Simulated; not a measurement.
**InSe: a Se vacancy**

What does a Se vacancy do to the electrons of InSe? The defect is relaxed in a supercell and its densities are compared with the perfect crystal's.

Method: DFT PBE, scalar-relativistic, plane waves, PAW.

## 1. The structure to begin with

The structure is hexagonal, space group P-6m2 (No. 187). The conventional cell has a = 4.047 Å, b = 4.047 Å, c = 18.052 Å, α = 90.00°, β = 90.00°, γ = 120.00°. Around In (site symmetry 3m) lie 3 Se at 2.65 Å and 1 In at 2.79 Å. Se (site symmetry 3m) is surrounded by 3 In at 2.65 Å.

Structure file:

```
CELL_PARAMETERS angstrom
8.09466 0.00000 0.00000
-4.04733 7.01018 0.00000
0.00000 0.00000 18.05206
ATOMIC_POSITIONS crystal
In 0.00000 0.00000 0.57739
In 0.00000 0.50000 0.57739
In 0.50000 0.00000 0.57739
In 0.50000 0.50000 0.57739
In 0.00000 0.00000 0.42261
In 0.00000 0.50000 0.42261
In 0.50000 0.00000 0.42261
In 0.50000 0.50000 0.42261
In 0.16667 0.33333 0.92261
In 0.16667 0.83333 0.92261
In 0.66667 0.33333 0.92261
In 0.66667 0.83333 0.92261
In 0.16667 0.33333 0.07739
In 0.16667 0.83333 0.07739
In 0.66667 0.33333 0.07739
In 0.66667 0.83333 0.07739
Se 0.33333 0.16667 0.85300
Se 0.33333 0.66667 0.85300
Se 0.83333 0.16667 0.85300
Se 0.83333 0.66667 0.85300
Se 0.33333 0.16667 0.14700
Se 0.33333 0.66667 0.14700
Se 0.83333 0.16667 0.14700
Se 0.83333 0.66667 0.14700
Se 0.16667 0.33333 0.64702
Se 0.16667 0.83333 0.64702
Se 0.66667 0.33333 0.64702
Se 0.66667 0.83333 0.64702
Se 0.16667 0.33333 0.35298
Se 0.16667 0.83333 0.35298
Se 0.66667 0.33333 0.35298
Se 0.66667 0.83333 0.35298
```

The runs take a perfect supercell of 32 atoms; the defect goes to fractional position (0.333, 0.167, 0.853).

## 2. The perfect supercell

input.yaml reads:

```yaml
crystal:
  lattice:
    - [8.094659, 0.0, 0.0]
    - [-4.047329, 7.01018, 0.0]
    - [0.0, 0.0, 18.052065]
  atoms:
    - { symbol: In, position: [0.0, 0.0, 0.577394] }
    - { symbol: In, position: [0.0, 0.5, 0.577394] }
    - { symbol: In, position: [0.5, 0.0, 0.577394] }
    - { symbol: In, position: [0.5, 0.5, 0.577394] }
    - { symbol: In, position: [0.0, 0.0, 0.422606] }
    - { symbol: In, position: [0.0, 0.5, 0.422606] }
    - { symbol: In, position: [0.5, 0.0, 0.422606] }
    - { symbol: In, position: [0.5, 0.5, 0.422606] }
    - { symbol: In, position: [0.166667, 0.333333, 0.92261] }
    - { symbol: In, position: [0.166667, 0.833333, 0.92261] }
    - { symbol: In, position: [0.666667, 0.333333, 0.92261] }
    - { symbol: In, position: [0.666667, 0.833333, 0.92261] }
    - { symbol: In, position: [0.166667, 0.333333, 0.07739] }
    - { symbol: In, position: [0.166667, 0.833333, 0.07739] }
    - { symbol: In, position: [0.666667, 0.333333, 0.07739] }
    - { symbol: In, position: [0.666667, 0.833333, 0.07739] }
    - { symbol: Se, position: [0.333333, 0.166667, 0.853] }
    - { symbol: Se, position: [0.333333, 0.666667, 0.853] }
    - { symbol: Se, position: [0.833333, 0.166667, 0.853] }
    - { symbol: Se, position: [0.833333, 0.666667, 0.853] }
    - { symbol: Se, position: [0.333333, 0.166667, 0.147] }
    - { symbol: Se, position: [0.333333, 0.666667, 0.147] }
    - { symbol: Se, position: [0.833333, 0.166667, 0.147] }
    - { symbol: Se, position: [0.833333, 0.666667, 0.147] }
    - { symbol: Se, position: [0.166667, 0.333333, 0.647016] }
    - { symbol: Se, position: [0.166667, 0.833333, 0.647016] }
    - { symbol: Se, position: [0.666667, 0.333333, 0.647016] }
    - { symbol: Se, position: [0.666667, 0.833333, 0.647016] }
    - { symbol: Se, position: [0.166667, 0.333333, 0.352984] }
    - { symbol: Se, position: [0.166667, 0.833333, 0.352984] }
    - { symbol: Se, position: [0.666667, 0.333333, 0.352984] }
    - { symbol: Se, position: [0.666667, 0.833333, 0.352984] }
basis:
  ecutwfc: 420
  fft_grid_basis: typed
kpoints:
  mp_grid: { grid: [3, 3, 1] }
hamiltonian:
  xc: pbe
  pseudopotentials: { kind: paw }
scf:
  occupations: { method: gaussian, width: 0.05 }
output:
  forces: true
  stress: false
  eigenvalues: true
  bader: false
  write_density: true
  volumetric_format: npy
```

The run is started by

```bash
> dft run input.yaml --threads 4 --pin off --max-ram 10240MiB --backend cpu --events-out ev --progress --plain --runs-dir out
```

Log (excerpt; [...] marks lines left out):

```text
Warning: the atoms were moved onto the symmetric positions of the space group found under crystal.symmetry.tolerance 1.0e-5 (fractional; no operation is sought that the atoms, as they stand in a round, miss by more than twice it, and no atom is moved by as much as it), and the run uses [...]
Warning: RAYON_NUM_THREADS=4 ignored (pool sized by the plan → 4); use --threads N
[...]
Pseudopotentials: kind: paw
Pseudopotential: In, paw, valence charge 13, recommended cutoff 420 eV (normal), In.paw
Pseudopotential: Se, paw, valence charge 16, recommended cutoff 420 eV (normal), Se.paw
Functional definition: PBE
[...]
Crystal: 32 atoms, lattice volume = 1024.365 Å³
Basis set: ecut = 420 eV, 20083 PW (Γ), exchange–correlation on 120×120×250 points (8 copies of the dense FFT grid, shifted against one another)
[...]
SCF iter   1: F=—  HF=-177087.394864 eV  |F-HF|=—  |Δ(HF+E_count)|=         —  Δρ=1.62e-3  dr2=4.39e-2  ethr=1.77e-3  ⟨swp⟩=6.0  Hψ=3241  notcnv=0  defer=8
[...]
SCF iter   7: F=-177087.385832 eV  HF=-177087.385832 eV  |F-HF|=5.41e-8  |Δ(HF+E_count)|=   2.32e-7  Δρ=2.11e-6  dr2=5.43e-8  ethr=2.16e-11  ⟨swp⟩=9.0  Hψ=3572  notcnv=0
[...]
SCF converged after 7 iterations
Free energy (F): -177087.385832 eV
[...]
E sigma→0 (E₀):  -177087.385832 eV
Fermi energy:    6.294716 eV
[...]
--- Forces (eV/Å), atoms counted from 1 ---
  atom   1  In    -0.00000000    -0.00000000    -0.10105031
  atom   2  In    -0.00000000    -0.00000000    -0.10105031
  atom   3  In     0.00000000    -0.00000000    -0.10105031
  atom   4  In     0.00000000    -0.00000000    -0.10105031
  atom   5  In     0.00000000    -0.00000000     0.10105031
  atom   6  In    -0.00000000    -0.00000000     0.10105031
  atom   7  In     0.00000000    -0.00000000     0.10105031
  atom   8  In    -0.00000000    -0.00000000     0.10105031
[...]
--- Band table (eV) ---
[...]
```

Wall time 47 s (4 threads of Arm Neoverse N1, shared host); peak memory 3.5 GiB.

(Continued in part 2 of 4.)
